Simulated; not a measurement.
# CH5FN2OW: single points with varied inputs

How do the results and run time of CH5FN2OW respond when the settings are drawn wide?

The runs use an electronic-structure code, Gaussian basis; the settings change from run to run.

## (1) The geometry

The geometry comes from an earlier relaxation with PBE0-D4 in a triple-zeta def2 set; it is a stationary point, not always the lowest conformer. W takes a core potential in def2 sets; no spin-orbit term is included.

SMILES `C[N]=[W]([NH2])(=[O])[F]`, 11 atoms, charge 0, spin multiplicity 1.

Atoms are counted from 1 here; the program's logs count them from 0.

Bond lengths: C1–N2 1.419 Å, C1–H7 1.095 Å, C1–H8 1.095 Å, C1–H9 1.095 Å, N2–W3 1.746 Å, W3–N4 1.941 Å, W3–O5 1.710 Å, W3–F6 1.880 Å, N4–H10 1.007 Å, N4–H11 1.010 Å. Angles: N2–C1–H7 110.3°, N2–C1–H8 109.9°, N2–C1–H9 111.8°, H7–C1–H8 107.6°, H7–C1–H9 108.7°, H8–C1–H9 108.4°, C1–N2–W3 155.8°, N2–W3–N4 105.0°, N2–W3–O5 110.6°, N2–W3–F6 109.2°, N4–W3–O5 109.1°, N4–W3–F6 112.4°, O5–W3–F6 110.4°, W3–N4–H10 124.9°, W3–N4–H11 121.9°, H10–N4–H11 111.3°.

## (2) RPA/ANO-RCC-VTZP

Options: high accuracy.

The input, in.yaml:

```yaml
crystal:
  periodic: [false, false, false]
  atoms:
    - {symbol: C, position_ang: [0.735553, -1.328683, -1.399578]}
    - {symbol: N, position_ang: [0.557077, -0.318960, -0.418475]}
    - {symbol: W, position_ang: [-0.145538, 1.121443, 0.273632]}
    - {symbol: N, position_ang: [-0.897587, 0.549047, 1.969227]}
    - {symbol: O, position_ang: [-1.400552, 1.717807, -0.722763]}
    - {symbol: F, position_ang: [1.194842, 2.422400, 0.486093]}
    - {symbol: H, position_ang: [1.754925, -1.296633, -1.797439]}
    - {symbol: H, position_ang: [0.586791, -2.316144, -0.949935]}
    - {symbol: H, position_ang: [0.030710, -1.218473, -2.230749]}
    - {symbol: H, position_ang: [-0.718697, -0.339518, 2.409015]}
    - {symbol: H, position_ang: [-1.697514, 1.007705, 2.380972]}
basis:
  gaussian: {orbitals: ANO-RCC-VTZP}
hamiltonian: {xc: {name: HF}}
correlation: {method: rpa}
accuracy: high
```

The run is started by

```bash
$ dft run in.yaml --threads 4 --pin off --events-out ev --progress --plain --max-ram 11315MiB
```

Log:

```text
Functional definition: HF
  name "HF"
  cite "Fock, Z. Phys. 61, 126 (1930) doi:10.1007/BF01340294"
  parent pbe
  exchange = exact_x
  correlation = 0
6223 factors; integrals over basis functions are off by at most 5.6e-9 eV
mean field evaluation 1: about -448009.7824 eV, gradient 8.3e1 eV
mean field evaluation 2: about -448009.9895 eV, gradient 8.3e1 eV
mean field evaluation 4: about -448021.4611 eV, gradient 1.7e1 eV
mean field evaluation 8: about -448021.7423 eV, gradient 1.2e0 eV
mean field evaluation 16: about -448021.7484 eV, gradient 3.3e-4 eV
mean field -448021.74837330 eV, -16464.4955726706 hartree, gradient 5.1e-8 eV, S^2 0.000000; 0 other end points of the search recorded, 0 dependent functions left out
28 core orbitals not correlated: weight in the atoms' cores, before any rotation towards them, 1.000 or more for the frozen orbitals, at most 0.000 for the correlated occupied ones
reference -448021.74837330 eV, -16464.4955726706 hartree; 30, 30 occupied and 266, 266 virtual orbitals, 6223 factors
Total energy: -448091.44622601 eV, -16467.0569215148 hartree
Relativity: scalar
```

Run time: 4.2 min. Hardware: 4 threads of Arm Neoverse V1, shared host; peak memory 4.8 GiB.

## (3) SPW92/def2-mTZVPP

This run has atoms shaken by 0.08 Å, density fitting with def2-universal-jkfit.

The input, in.yaml:

```yaml
crystal:
  periodic: [false, false, false]
  atoms:
    - {symbol: C, position_ang: [0.720098, -1.336221, -1.449307]}
    - {symbol: N, position_ang: [0.554576, -0.405869, -0.328288]}
    - {symbol: W, position_ang: [-0.102369, 1.144224, 0.226295]}
    - {symbol: N, position_ang: [-0.866307, 0.684163, 2.002940]}
    - {symbol: O, position_ang: [-1.354886, 1.707243, -0.773806]}
    - {symbol: F, position_ang: [1.243565, 2.544575, 0.456847]}
    - {symbol: H, position_ang: [1.712203, -1.327799, -1.715826]}
    - {symbol: H, position_ang: [0.437029, -2.184001, -0.973724]}
    - {symbol: H, position_ang: [-0.038977, -1.228189, -2.247079]}
    - {symbol: H, position_ang: [-0.714294, -0.301297, 2.425615]}
    - {symbol: H, position_ang: [-1.647868, 0.916347, 2.315135]}
basis:
  gaussian: {orbitals: def2-mTZVPP, fitting: {mean_field: def2-universal-jkfit}}
hamiltonian: {xc: {name: SPW92}}
```

Same command.

Log:

```text
Functional definition: SPW92
  name "SPW92"
  cite "Dirac, Proc. Camb. Phil. Soc. 26, 376 (1930) doi:10.1017/S0305004100016108"
  cite "Slater, Phys. Rev. 81, 385 (1951) doi:10.1103/PhysRev.81.385"
  cite "Perdew & Wang, Phys. Rev. B 45, 13244 (1992) doi:10.1103/PhysRevB.45.13244"
  exchange = slater_x
  correlation = pw_c
700 factors; integrals over basis functions are off by at most 1.6e0 eV
mean field evaluation 1: about -10592.4519 eV, gradient 1.3e2 eV
mean field evaluation 2: about -10280.9461 eV, gradient 3.6e2 eV
mean field evaluation 4: about -10617.1074 eV, gradient 7.3e1 eV
mean field evaluation 8: about -10625.6793 eV, gradient 4.3e0 eV
mean field evaluation 16: about -10625.7116 eV, gradient 3.1e-4 eV
mean field -10625.71159291 eV, -390.4876986735 hartree, gradient 5.1e-6 eV, S^2 0.000000; 0 other end points of the search recorded, 0 dependent functions left out
reference -10625.71163100 eV, -390.4877000731 hartree; 28, 28 occupied and 148, 148 virtual orbitals, 700 factors
Total energy: -10625.71163100 eV, -390.4877000731 hartree
```

Wall time 1 s (4 threads of Arm Neoverse V1, shared host).

## (4) PBE0-DH/def2-TZVPD

Set apart from the defaults: charge +1, multiplicity 2, density fitting with def2-universal-jkfit.

The input, in.yaml:

```yaml
crystal:
  periodic: [false, false, false]
  atoms:
    - {symbol: C, position_ang: [0.735553, -1.328683, -1.399578]}
    - {symbol: N, position_ang: [0.557077, -0.318960, -0.418475]}
    - {symbol: W, position_ang: [-0.145538, 1.121443, 0.273632]}
    - {symbol: N, position_ang: [-0.897587, 0.549047, 1.969227]}
    - {symbol: O, position_ang: [-1.400552, 1.717807, -0.722763]}
    - {symbol: F, position_ang: [1.194842, 2.422400, 0.486093]}
    - {symbol: H, position_ang: [1.754925, -1.296633, -1.797439]}
    - {symbol: H, position_ang: [0.586791, -2.316144, -0.949935]}
    - {symbol: H, position_ang: [0.030710, -1.218473, -2.230749]}
    - {symbol: H, position_ang: [-0.718697, -0.339518, 2.409015]}
    - {symbol: H, position_ang: [-1.697514, 1.007705, 2.380972]}
basis:
  gaussian: {orbitals: def2-TZVPD, fitting: {mean_field: def2-universal-jkfit}}
total_charge: 1
magnetization: {spin_polarized: true, initial_magnetization: 1}
hamiltonian: {xc: {name: PBE0-DH}}
output: {forces: true}
```

Launched as before.

Log, shortened:

```text
Functional definition: PBE0-DH
  name "PBE0-DH"
  cite "Brémond & Adamo, J. Chem. Phys. 135, 024106 (2011) doi:10.1063/1.3604569"
  cite "Perdew, Burke & Ernzerhof, Phys. Rev. Lett. 77, 3865 (1996) doi:10.1103/PhysRevLett.77.3865"
[...]
700 factors; integrals over basis functions are off by at most 1.6e0 eV
[...]
mean field -10669.24294867 eV, -392.0874464908 hartree, gradient 8.7e-6 eV, S^2 0.784553; 4 other end points of the search recorded, 0 dependent functions left out
5 core orbitals not correlated: weight in the atoms' cores, before any rotation towards them, 1.000 or more for the frozen orbitals, at most 0.000 for the correlated occupied ones
reference -10669.24298096 eV, -392.0874476776 hartree; 23, 22 occupied and 251, 252 virtual orbitals, 700 factors
second order -51.22621703 eV of doubles, -0.00000000 eV of singles
[...]
Atom 1 at     0.557077    -0.318960    -0.418475 Å, force     0.435173    -3.353868    -3.281829 eV/Å
Atom 2 at    -0.145538     1.121443     0.273632 Å, force    -1.680516     4.480478     2.655916 eV/Å
Atom 3 at    -0.897587     0.549047     1.969227 Å, force     0.450071     0.454980    -1.250480 eV/Å
Atom 4 at    -1.400552     1.717807    -0.722763 Å, force     1.286959    -0.873733     0.733532 eV/Å
Atom 5 at     1.194842     2.422400     0.486093 Å, force    -1.020509    -1.003659    -0.096690 eV/Å
Atom 6 at     1.754925    -1.296633    -1.797439 Å, force    -0.146748     0.218771    -0.120057 eV/Å
Atom 7 at     0.586791    -2.316144    -0.949935 Å, force    -0.226515     0.132090    -0.054769 eV/Å
Atom 8 at     0.030710    -1.218473    -2.230749 Å, force    -0.225242     0.354603     0.065415 eV/Å
Atom 9 at    -0.718697    -0.339518     2.409015 Å, force     0.174802    -0.023636     0.201076 eV/Å
Atom 10 at    -1.697514     1.007705     2.380972 Å, force    -0.166954     0.026433    -0.013373 eV/Å
Dipole moment:     0.004304    -1.242573     0.064030 e Å
```

Run time: 50 s. Hardware: 4 threads of Arm Neoverse V1, shared host; peak memory 1.2 GiB.

Largest force 5.473 eV/Å, ⟨S²⟩ 0.785.

## (5) CAM-B3LYP/x2c-TZVPPall

Set apart from the defaults: D3(BJ) dispersion.

Changes to in.yaml since step 4:

```diff
@@ -15,6 +15,3 @@
 basis:
-  gaussian: {orbitals: def2-TZVPD, fitting: {mean_field: def2-universal-jkfit}}
-total_charge: 1
-magnetization: {spin_polarized: true, initial_magnetization: 1}
-hamiltonian: {xc: {name: PBE0-DH}}
-output: {forces: true}
+  gaussian: {orbitals: x2c-TZVPPall}
+hamiltonian: {xc: {name: CAM-B3LYP}, dispersion: d3bj}
```

Same command.

Log, shortened:

```text
Functional definition: CAM-B3LYP
  name "CAM-B3LYP"
  cite "Yanai, Tew & Handy, Chem. Phys. Lett. 393, 51 (2004) doi:10.1016/j.cplett.2004.06.011"
  cite "Iikura, Tsuneda, Yanai & Hirao, J. Chem. Phys. 115, 3540 (2001) doi:10.1063/1.1383587"
  cite "Becke, Phys. Rev. A 38, 3098 (1988) doi:10.1103/PhysRevA.38.3098"
  cite "Lee, Yang & Parr, Phys. Rev. B 37, 785 (1988) doi:10.1103/PhysRevB.37.785"
  cite "Vosko, Wilk & Nusair, Can. J. Phys. 58, 1200 (1980) doi:10.1139/p80-159"
[...]
  # Exact exchange under (alpha + beta erf(omega r))/r, Becke's under what is left of 1/r.
[...]
2041 factors; their error is unknown
384 factors; integrals over basis functions are off by at most 1.0e-4 eV
[...]
mean field -448244.10226668 eV, -16472.6669275353 hartree, gradient 8.0e-5 eV, S^2 0.000000; 0 other end points of the search recorded, 0 dependent functions left out
reference -448244.10243085 eV, -16472.6669335686 hartree; 58, 58 occupied and 264, 264 virtual orbitals, 2041 factors
Total energy: -448244.31710812 eV, -16472.6748228128 hartree
Relativity: scalar
```

Run time: 12 s. Hardware: 4 threads of Arm Neoverse V1, shared host; peak memory 1.4 GiB.

## (6) rPW86-PBE/def2-TZVP

This run has charge +1, multiplicity 2, a grid of angular degree 47, rVV10 dispersion.

Changes to in.yaml since step 5:

```diff
@@ -15,3 +15,6 @@
 basis:
-  gaussian: {orbitals: x2c-TZVPPall}
-hamiltonian: {xc: {name: CAM-B3LYP}, dispersion: d3bj}
+  gaussian: {orbitals: def2-TZVP, final_grid: {core_spheres: 20, valence_spheres: 16, degree: 47}}
+total_charge: 1
+magnetization: {spin_polarized: true, initial_magnetization: 1}
+hamiltonian: {xc: {name: rPW86-PBE}, dispersion: rvv10}
+output: {forces: true}
```

Same command.

Log, shortened:

```text
Functional definition: rPW86-PBE+rVV10
  name "rPW86-PBE+rVV10"
  cite "Murray, Lee & Langreth, J. Chem. Theory Comput. 5, 2754 (2009) doi:10.1021/ct900365q"
  cite "Perdew, Burke & Ernzerhof, Phys. Rev. Lett. 77, 3865 (1996) doi:10.1103/PhysRevLett.77.3865"
  cite "Vydrov & Van Voorhis, J. Chem. Phys. 133, 244103 (2010) doi:10.1063/1.3521275"
  cite "Sabatini, Gorni & de Gironcoli, Phys. Rev. B 87, 041108(R) (2013) doi:10.1103/PhysRevB.87.041108"
  parent "pbe"
[...]
1341 factors; their error is unknown
[...]
mean field -10703.35354900 eV, -393.3409879322 hartree, gradient 1.1e-5 eV, S^2 0.758452; 5 other end points of the search recorded, 0 dependent functions left out
[...]
reference -10703.35366455 eV, -393.3409921786 hartree; 28, 27 occupied and 197, 198 virtual orbitals, 1341 factors
Total energy: -10703.35366455 eV, -393.3409921786 hartree
[...]
Atom 1 at     0.557077    -0.318960    -0.418475 Å, force     0.619028    -3.126004    -2.702967 eV/Å
Atom 2 at    -0.145538     1.121443     0.273632 Å, force    -0.330359     3.393963     2.139474 eV/Å
Atom 3 at    -0.897587     0.549047     1.969227 Å, force    -0.016559     0.102497    -0.290565 eV/Å
Atom 4 at    -1.400552     1.717807    -0.722763 Å, force    -0.310941    -0.020737    -0.455488 eV/Å
Atom 5 at     1.194842     2.422400     0.486093 Å, force    -0.177899    -0.176271     0.012656 eV/Å
Atom 6 at     1.754925    -1.296633    -1.797439 Å, force     0.117285     0.176151    -0.240706 eV/Å
Atom 7 at     0.586791    -2.316144    -0.949935 Å, force    -0.285518    -0.176984     0.039130 eV/Å
Atom 8 at     0.030710    -1.218473    -2.230749 Å, force    -0.382238     0.221217    -0.219079 eV/Å
Atom 9 at    -0.718697    -0.339518     2.409015 Å, force     0.267814    -0.380702     0.488916 eV/Å
Atom 10 at    -1.697514     1.007705     2.380972 Å, force    -0.511369     0.198684     0.230410 eV/Å
Dipole moment:    -0.054324    -1.202260     0.173710 e Å
```

Wall time 19 s (4 threads of Arm Neoverse V1, shared host); peak memory 0.52 GiB.

Largest force 4.179 eV/Å, ⟨S²⟩ 0.758.

(Continued in part 2 of 2.)
